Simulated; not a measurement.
# AlGaN₂: a line through an energy map, part 2 of 2

One line of a two-coordinate grid on AlGaN2 (P-4m2, No. 115; 4 atoms in the cell): amplitude of mode 5 (252 cm⁻¹) is varied, at amplitude of mode 4 (252 cm⁻¹) = −0.119 Å.

DFT PBEsol, scalar-relativistic, plane waves, PAW. The steps go on from the part before.

## 6. Changed: symmetry.detect false, xc revpbe, lower_state_search full

File input.yaml:

```yaml
crystal:
  lattice:
    - [3.1426533583, 0.0, 0.0]
    - [0.0, 3.1426533583, 0.0]
    - [0.0, 0.0, 4.4229147126]
  atoms:
    - { symbol: Al, position: [0.4620702679, 0.4810351339, 0.5] }
    - { symbol: Ga, position: [0.0204878554, 0.0102439277, 0.0] }
    - { symbol: "N", position: [0.5038010084, -0.0163601393, 0.7396491362] }
    - { symbol: "N", position: [-0.0327202786, 0.5019005042, 0.2603508638] }
  symmetry: { detect: false }
basis:
  ecutwfc: 520.0
kpoints:
  mp_grid: { grid: [8, 8, 6] }
hamiltonian:
  xc: revpbe
scf:
  occupations: { method: gaussian, width: 0.05 }
  lower_state_search: full
output:
  forces: true
  eigenvalues: true
  stress: true
```

Command:

```sh
$ dft run input.yaml --threads 1 --pin off --max-ram 2048MiB --backend cpu --events-out ev --progress --plain --runs-dir out
```

Output:

```text
Warning: RAYON_NUM_THREADS=1 ignored (pool sized by the plan → 1); use --threads N
the run goes by scf.lower_state_search full: where its kind and settings allow, a search for a lower-energy state can add stability tests and further SCF calculations, which can take many times as long as the SCF (see the manual's entry of the key); standard usually adds fewer, off none
Engine: dft, aarch64-unknown-linux-gnu
Pseudopotentials: kind: paw
Pseudopotential: Al, paw, valence charge 3, recommended cutoff 420 eV (normal), Al.paw
Pseudopotential: Ga, paw, valence charge 13, recommended cutoff 420 eV (normal), Ga.paw
Pseudopotential: N, paw, valence charge 5, recommended cutoff 420 eV (normal), N.paw
Functional definition: revPBE
  parameter kappa = 1.245
  parameter beta = 0.06672455060314922
  exchange = pbe_x(kappa = kappa, mu = beta*pi^2/3)
  correlation = pbe_c(beta = beta)
Crystal: 4 atoms, lattice volume = 43.682 Å³
Basis set: ecut = 520 eV, 1181 PW (Γ), exchange–correlation on 48×48×72 points (8 copies of the dense FFT grid, shifted against one another)
Bands: 17, of which v1, the nominal top of the filled ones, is band 13 counted from 1 (12 counted from 0)
Symmetry: 1 space group operations
k-points: 196 of 384 (time reversal used)
Non-local potential: Al, projectors of the file, l = 0: 2, l = 1: 2, l = 2: 1
Non-local potential: Ga, projectors of the file, l = 0: 2, l = 1: 2, l = 2: 3, l = 3: 1
Non-local potential: N, projectors of the file, l = 0: 2, l = 1: 2, l = 2: 1
PAW form: soft (Blöchl's): semilocal exchange-correlation on the pseudo side does not see the compensation charge
PAW frozen core: Al, regenerated for the run's functional, and the local potential with it (the file was generated under x = pbe(κ = 0.804, μ = 0.2195149727645171), c = pbe(β = 0.06672455060314922))
PAW frozen core: Ga, regenerated for the run's functional, and the local potential with it (the file was generated under x = pbe(κ = 0.804, μ = 0.2195149727645171), c = pbe(β = 0.06672455060314922))
PAW frozen core: N, regenerated for the run's functional, and the local potential with it (the file was generated under x = pbe(κ = 0.804, μ = 0.2195149727645171), c = pbe(β = 0.06672455060314922))
PAW one-centre angular grid: Al, 110 points (default); XC on 64 Gauss nodes
PAW one-centre angular grid: Ga, 590 points (default); XC on 64 Gauss nodes
PAW one-centre angular grid: N, 110 points (default); XC on 64 Gauss nodes
Initial density: superposition of atomic densities (neutral atoms: chi_scale 0, normalization atom), corrected by the library's trained network
Initial wavefunctions: pseudopotential atomic-orbital guess
Functional: x = revpbe(κ = 1.245, μ = 0.2195149727645171), c = pbe(β = 0.06672455060314922)
SCF iter   1: F=—  HF=-5100.141583 eV  |F-HF|=—  |Δ(HF+E_count)|=         —  Δρ=2.39e-3  dr2=1.98e-3  ethr=1.77e-3  ⟨swp⟩=5.3  Hψ=16657  notcnv=0
preconditioner: auto → none  [insulator: Δε(μ)=2.786 eV  Ē_g=15.670 eV  σ=0.050 eV  W_gap=1.00  n_scr=14 (ndim 8)  ℏωp=28.6 eV  f_vac=0.000  D(μ)=0.00/eV (n_scr^D=0)  ε∞_Penn≈4.3]
SCF iter   2: F=—  HF=-5100.141585 eV  |F-HF|=—  |Δ(HF+E_count)|=   2.32e-6  Δρ=1.02e-3  dr2=2.46e-4  ethr=7.60e-6  ⟨swp⟩=2.1  Hψ=7318  notcnv=0
SCF iter   3: F=—  HF=-5100.141615 eV  |F-HF|=—  |Δ(HF+E_count)|=   3.02e-5  Δρ=5.35e-4  dr2=4.92e-5  ethr=9.47e-7  ⟨swp⟩=2.7  Hψ=6467  notcnv=0
SCF iter   4: F=—  HF=-5100.141680 eV  |F-HF|=—  |Δ(HF+E_count)|=   6.46e-5  Δρ=6.43e-5  dr2=1.54e-6  ethr=1.89e-7  ⟨swp⟩=2.1  Hψ=5418  notcnv=0
SCF iter   5: F=—  HF=-5100.141680 eV  |F-HF|=—  |Δ(HF+E_count)|=   3.55e-7  Δρ=2.13e-5  dr2=1.11e-7  ethr=5.93e-9  ⟨swp⟩=2.0  Hψ=5873  notcnv=0
SCF iter   6: F=-5100.141680 eV  HF=-5100.141680 eV  |F-HF|=1.22e-9  |Δ(HF+E_count)|=   5.23e-8  Δρ=3.25e-6  dr2=5.96e-9  ethr=3.85e-10  ⟨swp⟩=4.4  Hψ=12808  notcnv=0
SCF 1 converged in 6 iterations: F = -5100.141680 eV  dr2 = 5.96e-9
SCF converged after 6 iterations
Free energy (F): -5100.141680 eV
Harris-Foulkes:  -5100.141680 eV  (|F-HF|=1.22e-9)
Internal energy: -5100.141680 eV  (E = F + TS)
E sigma→0 (E₀):  -5100.141680 eV
Fermi energy:    9.913300 eV
--- Per-component energies (eV) ---
  E_band       = 3.979306
  E_kinetic    = 406.320117
  E_local      = -2466.404994  (includes V_loc(G=0)·N_el)
  E_nonlocal   = 528.874116
  E_hartree    = 1118.214525
  E_xc         = -231.009003
  E_vxc        = -242.027425  (∫ρ·V_xc dr)
  E_paw        = -2723.374152  (= ΣΔE_a)
  E_vpaw       = -459.210803  (= ΣTr[D̂ρ^β])
  E_aug_tail   = 0.000005  (compensation charges beyond the density's cutoff)
  E_ewald      = -1732.630864
  E_core_change = -0.131430  (= ΣΔE_core)
  E_smearing   = -0.000000  (= −TS)
  E_closure    = -0.000000  (closes the sum)
  Σ components = -5100.141680   (vs F -5100.141680, Δ=0.00e0)
--- Forces (eV/Å), atoms counted from 1 ---
  atom   1  Al     0.74900111     0.37524227     0.03499914
  atom   2  Ga    -1.04252567    -0.50525295     0.11051695
  atom   3  N     -0.01894660     0.15012205    -0.25361056
  atom   4  N      0.31246828    -0.02011206     0.10809380
  max |Σ_I F_I| component: 2.88e-6 eV/Å
--- Stress (GPa, compression-positive) ---
        7.145702      -0.236502      -1.696610
       -0.236504       7.147016       0.819253
       -1.696560       0.819230       8.569592
  P = ⅓ Tr σ = 7.6208 GPa (76.208 kbar)
--- Band table (eV; the first three rows and the last of 196) ---
  k-point 0: bands = ["-7.0261", "-5.5993", "-4.5279", "-4.5234", "-4.4821", "-4.3323", "-3.2484", "3.0233", "6.2075", "6.2311", "8.3105", "8.4784", "8.5241", "11.3025", "12.0376", "16.1647", "19.7475"]
  k-point 1: bands = ["-6.9089", "-5.6358", "-4.5297", "-4.5228", "-4.4796", "-4.3323", "-3.4854", "3.3428", "6.3275", "6.3498", "7.7183", "8.3057", "8.3471", "11.8743", "12.4560", "16.3019", "19.3343"]
  k-point 2: bands = ["-6.5938", "-5.7760", "-4.5332", "-4.5189", "-4.4679", "-4.3322", "-3.9506", "4.0958", "6.6077", "6.6594", "6.7135", "7.8822", "7.9096", "12.9438", "13.3740", "16.5829", "18.2221"]
  k-point 195: bands = ["-5.6402", "-5.6000", "-4.5285", "-4.3704", "-4.3519", "-2.9956", "-2.9568", "3.3733", "4.1708", "4.6007", "5.1920", "5.3308", "5.4040", "14.5936", "14.6218", "17.5075", "19.2056"]
```

It took 53 s on 1 thread of Arm Neoverse V2, shared host; peak memory 0.54 GiB.

| run | ending | energy change | pressure (GPa) | gap (eV) | force (eV/Å) | cycles | time |
| --- | --- | --- | --- | --- | --- | --- | --- |
| step 5 | converged | - | -0.2 | 2.70 | 1.16 | 6 | 14 s |
| variant | converged | not comparable | 7.6 | 2.78 | 1.16 | 6 | 53 s |

After a change of functional the difference of the totals has no physical meaning; the pressure goes from -0.2 to 7.6 GPa and the gap on the mesh goes from 2.70 to 2.78 eV. The search for lower states changed too. Cost: 53 s against 14 s.

## 7. Grid point (−0.119 Å, −0.030 Å)

File input.yaml:

```yaml
crystal:
  lattice:
    - [3.1426533583, 0.0, 0.0]
    - [0.0, 3.1426533583, 0.0]
    - [0.0, 0.0, 4.4229147126]
  atoms:
    - { symbol: Al, position: [0.4620702679, 0.490517567, 0.5] }
    - { symbol: Ga, position: [0.0204878554, 0.0051219639, 0.0] }
    - { symbol: "N", position: [0.5038010084, -0.0081800697, 0.7396491362] }
    - { symbol: "N", position: [-0.0327202786, 0.5009502521, 0.2603508638] }
basis:
  ecutwfc: 520.0
kpoints:
  mp_grid: { grid: [8, 8, 6] }
hamiltonian:
  xc: pbesol
scf:
  occupations: { method: gaussian, width: 0.05 }
output:
  forces: true
  stress: true
  eigenvalues: true
```

Command:

```sh
$ dft run input.yaml --threads 1 --pin off --max-ram 2048MiB --backend cpu --events-out ev --progress --plain --runs-dir out
```

Output:

```text
Warning: RAYON_NUM_THREADS=1 ignored (pool sized by the plan → 1); use --threads N
[... 8 set-up lines as earlier in the session ...]
Crystal: 4 atoms, lattice volume = 43.682 Å³
Basis set: ecut = 520 eV, 1181 PW (Γ), exchange–correlation on 48×48×72 points (8 copies of the dense FFT grid, shifted against one another)
Bands: 17, of which v1, the nominal top of the filled ones, is band 13 counted from 1 (12 counted from 0)
[... 2 set-up lines as earlier in the session ...]
k-points: 196 of 384 (time reversal used)
[... 13 set-up lines as earlier in the session ...]
SCF iter   1: F=—  HF=-5028.669545 eV  |F-HF|=—  |Δ(HF+E_count)|=         —  Δρ=1.11e-2  dr2=5.55e-2  ethr=1.77e-3  ⟨swp⟩=5.3  Hψ=16676  notcnv=0
preconditioner: auto → none  [insulator: Δε(μ)=2.619 eV  Ē_g=15.480 eV  σ=0.050 eV  W_gap=1.00  n_scr=14 (ndim 8)  ℏωp=28.6 eV  f_vac=0.000  D(μ)=0.00/eV (n_scr^D=0)  ε∞_Penn≈4.4]
SCF iter   2: F=—  HF=-5028.654188 eV  |F-HF|=—  |Δ(HF+E_count)|=   1.54e-2  Δρ=1.77e-3  dr2=1.50e-3  ethr=2.13e-4  ⟨swp⟩=2.7  Hψ=7419  notcnv=0
SCF iter   3: F=—  HF=-5028.653810 eV  |F-HF|=—  |Δ(HF+E_count)|=   3.78e-4  Δρ=6.50e-4  dr2=6.97e-5  ethr=5.77e-6  ⟨swp⟩=2.1  Hψ=4585  notcnv=0
SCF iter   4: F=—  HF=-5028.653824 eV  |F-HF|=—  |Δ(HF+E_count)|=   1.42e-5  Δρ=1.80e-4  dr2=7.62e-6  ethr=2.68e-7  ⟨swp⟩=2.2  Hψ=5209  notcnv=0
SCF iter   5: F=—  HF=-5028.653821 eV  |F-HF|=—  |Δ(HF+E_count)|=   3.33e-6  Δρ=2.62e-5  dr2=1.46e-7  ethr=2.93e-8  ⟨swp⟩=2.0  Hψ=5835  notcnv=0
SCF iter   6: F=-5028.653821 eV  HF=-5028.653821 eV  |F-HF|=2.84e-9  |Δ(HF+E_count)|=   1.01e-8  Δρ=4.59e-6  dr2=8.06e-9  ethr=3.85e-10  ⟨swp⟩=5.0  Hψ=15638  notcnv=0
SCF 1 converged in 6 iterations: F = -5028.653821 eV  dr2 = 8.06e-9
SCF converged after 6 iterations
Free energy (F): -5028.653821 eV
Harris-Foulkes:  -5028.653821 eV  (|F-HF|=2.84e-9)
Internal energy: -5028.653821 eV  (E = F + TS)
E sigma→0 (E₀):  -5028.653821 eV
Fermi energy:    9.664124 eV
--- Per-component energies (eV) ---
  E_band       = -1.775061
  E_kinetic    = 404.721326
  E_local      = -2466.610690  (includes V_loc(G=0)·N_el)
  E_nonlocal   = 531.632098
  E_hartree    = 1115.147838
  E_xc         = -228.202905
  E_vxc        = -241.092529  (∫ρ·V_xc dr)
  E_paw        = -2653.863209  (= ΣΔE_a)
  E_vpaw       = -460.722389  (= ΣTr[D̂ρ^β])
  E_aug_tail   = 0.000004  (compensation charges beyond the density's cutoff)
  E_ewald      = -1732.416598
  E_core_change = 0.938314  (= ΣΔE_core)
  E_smearing   = -0.000000  (= −TS)
  E_closure    = -0.000000  (closes the sum)
  Σ components = -5028.653821   (vs F -5028.653821, Δ=0.00e0)
--- Forces (eV/Å), atoms counted from 1 ---
  atom   1  Al     0.74474115     0.18663292     0.04224926
  atom   2  Ga    -1.04761954    -0.25226349     0.13115745
  atom   3  N     -0.04006934     0.08215412    -0.09645035
  atom   4  N      0.34294787    -0.01652368    -0.07695327
  max |Σ_I F_I| component: 3.09e-6 eV/Å
--- Stress (GPa, compression-positive) ---
       -0.533565      -0.109345      -1.440482
       -0.109345      -0.469188       0.341611
       -1.440454       0.341604       0.579980
  P = ⅓ Tr σ = -0.1409 GPa (-1.409 kbar)
--- Band table (eV; the first three rows and the last of 196) ---
  k-point 0: bands = ["-7.1977", "-5.7732", "-4.7458", "-4.7431", "-4.7038", "-4.5464", "-3.3871", "2.7317", "5.9608", "5.9798", "8.0812", "8.2551", "8.3125", "11.0157", "11.6794", "15.7486", "19.4000"]
  k-point 1: bands = ["-7.0781", "-5.8062", "-4.7470", "-4.7437", "-4.7008", "-4.5463", "-3.6409", "3.0641", "6.0832", "6.0997", "7.4864", "8.0795", "8.1303", "11.5627", "12.1244", "15.8908", "18.9399"]
  k-point 2: bands = ["-6.7565", "-5.9370", "-4.7501", "-4.7417", "-4.6875", "-4.5462", "-4.1392", "3.8389", "6.3696", "6.4202", "6.4738", "7.6482", "7.6797", "12.6055", "13.0716", "16.1935", "17.8160"]
  k-point 195: bands = ["-5.8070", "-5.7678", "-4.7477", "-4.5862", "-4.5689", "-3.1273", "-3.1033", "3.0682", "3.9129", "4.2993", "4.9368", "5.0368", "5.1270", "14.2635", "14.2937", "17.1745", "18.8153"]
```

Run time: 14 s. Hardware: 1 thread of Arm Neoverse V2, shared host; peak memory 0.47 GiB.

That is 102 meV from the zero.

## 8. Point (−0.119 Å, 0.000 Å)

File input.yaml:

```yaml
crystal:
  lattice:
    - [3.1426533583, 0.0, 0.0]
    - [0.0, 3.1426533583, 0.0]
    - [0.0, 0.0, 4.4229147126]
  atoms:
    - { symbol: Al, position: [0.4620702679, 0.5, 0.5] }
    - { symbol: Ga, position: [0.0204878554, 0.0, 0.0] }
    - { symbol: "N", position: [0.5038010084, 0.0, 0.7396491362] }
    - { symbol: "N", position: [-0.0327202786, 0.5, 0.2603508638] }
basis:
  ecutwfc: 520.0
kpoints:
  mp_grid: { grid: [8, 8, 6] }
hamiltonian:
  xc: pbesol
scf:
  occupations: { method: gaussian, width: 0.05 }
output:
  forces: true
  stress: true
  eigenvalues: true
```

Command:

```sh
$ dft run input.yaml --threads 1 --pin off --max-ram 2048MiB --backend cpu --events-out ev --progress --plain --runs-dir out
```

Output:

```text
Warning: RAYON_NUM_THREADS=1 ignored (pool sized by the plan → 1); use --threads N
[... 8 set-up lines as earlier in the session ...]
Crystal: 4 atoms, lattice volume = 43.682 Å³
Basis set: ecut = 520 eV, 1181 PW (Γ), exchange–correlation on 48×48×72 points (8 copies of the dense FFT grid, shifted against one another)
Bands: 17, of which v1, the nominal top of the filled ones, is band 13 counted from 1 (12 counted from 0)
[... 1 set-up line as earlier in the session ...]
Space group: Pm (ITA 6), of the structure as read, at distance tolerance 3.5e-5 Å
k-points: 130 of 384 (time reversal used)
[... 13 set-up lines as earlier in the session ...]
SCF iter   1: F=—  HF=-5028.675411 eV  |F-HF|=—  |Δ(HF+E_count)|=         —  Δρ=1.11e-2  dr2=5.54e-2  ethr=1.77e-3  ⟨swp⟩=5.3  Hψ=11041  notcnv=0
preconditioner: auto → none  [insulator: Δε(μ)=2.620 eV  Ē_g=15.483 eV  σ=0.050 eV  W_gap=1.00  n_scr=14 (ndim 8)  ℏωp=28.6 eV  f_vac=0.000  D(μ)=0.00/eV (n_scr^D=0)  ε∞_Penn≈4.4]
SCF iter   2: F=—  HF=-5028.660071 eV  |F-HF|=—  |Δ(HF+E_count)|=   1.53e-2  Δρ=1.77e-3  dr2=1.50e-3  ethr=2.13e-4  ⟨swp⟩=2.6  Hψ=4848  notcnv=0
SCF iter   3: F=—  HF=-5028.659693 eV  |F-HF|=—  |Δ(HF+E_count)|=   3.78e-4  Δρ=6.50e-4  dr2=6.97e-5  ethr=5.75e-6  ⟨swp⟩=2.1  Hψ=3052  notcnv=0
SCF iter   4: F=—  HF=-5028.659715 eV  |F-HF|=—  |Δ(HF+E_count)|=   2.21e-5  Δρ=1.80e-4  dr2=7.62e-6  ethr=2.68e-7  ⟨swp⟩=2.2  Hψ=3466  notcnv=0
SCF iter   5: F=—  HF=-5028.659712 eV  |F-HF|=—  |Δ(HF+E_count)|=   3.34e-6  Δρ=2.62e-5  dr2=1.46e-7  ethr=2.93e-8  ⟨swp⟩=2.0  Hψ=3869  notcnv=0
SCF iter   6: F=-5028.659712 eV  HF=-5028.659712 eV  |F-HF|=2.80e-9  |Δ(HF+E_count)|=   1.01e-8  Δρ=4.60e-6  dr2=8.08e-9  ethr=3.85e-10  ⟨swp⟩=5.0  Hψ=10356  notcnv=0
SCF 1 converged in 6 iterations: F = -5028.659712 eV  dr2 = 8.08e-9
SCF converged after 6 iterations
Free energy (F): -5028.659712 eV
Harris-Foulkes:  -5028.659712 eV  (|F-HF|=2.80e-9)
Internal energy: -5028.659712 eV  (E = F + TS)
E sigma→0 (E₀):  -5028.659712 eV
Fermi energy:    9.666435 eV
--- Per-component energies (eV) ---
  E_band       = -1.772082
  E_kinetic    = 404.734033
  E_local      = -2466.780605  (includes V_loc(G=0)·N_el)
  E_nonlocal   = 531.636205
  E_hartree    = 1115.232825
  E_xc         = -228.204686
  E_vxc        = -241.095093  (∫ρ·V_xc dr)
  E_paw        = -2653.870886  (= ΣΔE_a)
  E_vpaw       = -460.733727  (= ΣTr[D̂ρ^β])
  E_aug_tail   = 0.000005  (compensation charges beyond the density's cutoff)
  E_ewald      = -1732.344916
  E_core_change = 0.938314  (= ΣΔE_core)
  E_smearing   = -0.000000  (= −TS)
  E_closure    = -0.000000  (closes the sum)
  Σ components = -5028.659712   (vs F -5028.659712, Δ=0.00e0)
--- Forces (eV/Å), atoms counted from 1 ---
  atom   1  Al     0.74491084     0.00000000     0.04511384
  atom   2  Ga    -1.04992257     0.00000000     0.14002249
  atom   3  N     -0.03838884     0.00000000    -0.10192331
  atom   4  N      0.34340091     0.00000000    -0.08320943
  max |Σ_I F_I| component: 3.60e-6 eV/Å
--- Stress (GPa, compression-positive) ---
       -0.505587       0.000000      -1.446126
        0.000000      -0.438364       0.000000
       -1.446096       0.000000       0.547695
  P = ⅓ Tr σ = -0.1321 GPa (-1.321 kbar)
--- Band table (eV; the first three rows and the last of 130) ---
  k-point 0: bands = ["-7.1975", "-5.7737", "-4.7444", "-4.7424", "-4.7026", "-4.5449", "-3.3859", "2.7314", "5.9599", "5.9773", "8.0803", "8.2533", "8.3144", "11.0184", "11.6825", "15.7511", "19.4213"]
  k-point 1: bands = ["-7.0780", "-5.8066", "-4.7445", "-4.7443", "-4.6995", "-4.5449", "-3.6398", "3.0638", "6.0827", "6.0970", "7.4860", "8.0778", "8.1318", "11.5655", "12.1274", "15.8936", "18.9416"]
  k-point 2: bands = ["-6.7565", "-5.9370", "-4.7479", "-4.7424", "-4.6861", "-4.5448", "-4.1382", "3.8387", "6.3708", "6.4191", "6.4712", "7.6468", "7.6799", "12.6091", "13.0746", "16.1969", "17.8173"]
  k-point 129: bands = ["-5.8065", "-5.7674", "-4.7464", "-4.5851", "-4.5673", "-3.1230", "-3.1065", "3.0666", "3.9132", "4.2985", "4.9416", "5.0311", "5.1261", "14.2685", "14.3002", "17.1718", "18.8224"]
```

Run time: 9.5 s. Hardware: 1 thread of Arm Neoverse V2, shared host; peak memory 0.41 GiB.

On the map this point reads 96 meV.

## 9. The line in numbers

The summary covers parts 1 to 2.

```
amplitude of mode 5 (252 cm⁻¹), largest displacement (Å)  step  energy (meV)  slope (meV per Å)  pressure (GPa)  band gap on the k-mesh (eV)  largest force on an atom (eV/Å)
                                                  −0.149     –           244              −1986           −0.34                        2.650                             1.61
                                                  −0.119     3           190              −1586           −0.27                        2.685                             1.43
                                                  −0.089     4           149              −1188           −0.21                        2.696                             1.28
                                                  −0.060     5           120               −791           −0.17                        2.701                             1.16
                                                  −0.030     7           102               −395           −0.14                        2.703                             1.09
                                                   0.000     8            96                  0           −0.13                        2.704                             1.06
                                                   0.030     –           102                395           −0.14                        2.703                             1.09
                                                   0.060     –           120                791           −0.17                        2.701                             1.16
                                                   0.089     –           149               1188           −0.21                        2.696                             1.28
                                                   0.119     –           190               1586           −0.27                        2.685                             1.43
                                                   0.149     –           244               1986           −0.34                        2.650                             1.61
```

Energies count from the relaxed high-symmetry cell. Rows without a step come from runs not printed here or follow by symmetry. Slopes come from the forces (and the stress, where the cell changes), not from differences of energies.

| run | outcome |
| --- | --- |
| step 6, run with symmetry.detect false, xc revpbe, lower_state_search full (against step 5) | converged; the pressure goes from -0.2 to 7.6 GPa; the gap on the mesh goes from 2.70 to 2.78 eV |

Along the line the energy is lowest at 0.000 Å, 96 meV from the zero. Energies and slopes round the minimum, fitted together, put the minimum at 0.0000 Å, with a curvature of about 13000 meV per Å². The highest point computed, at −0.149 Å, lies 148 meV above the lowest. This is one cut through a surface in two coordinates; the map's lowest point lies off it. With the other coordinates free, the energies away from the reference would be the same or lower.

These are semilocal Kohn-Sham gaps, which aren't the measured quantity. Such gaps usually fall short of the measured ones.
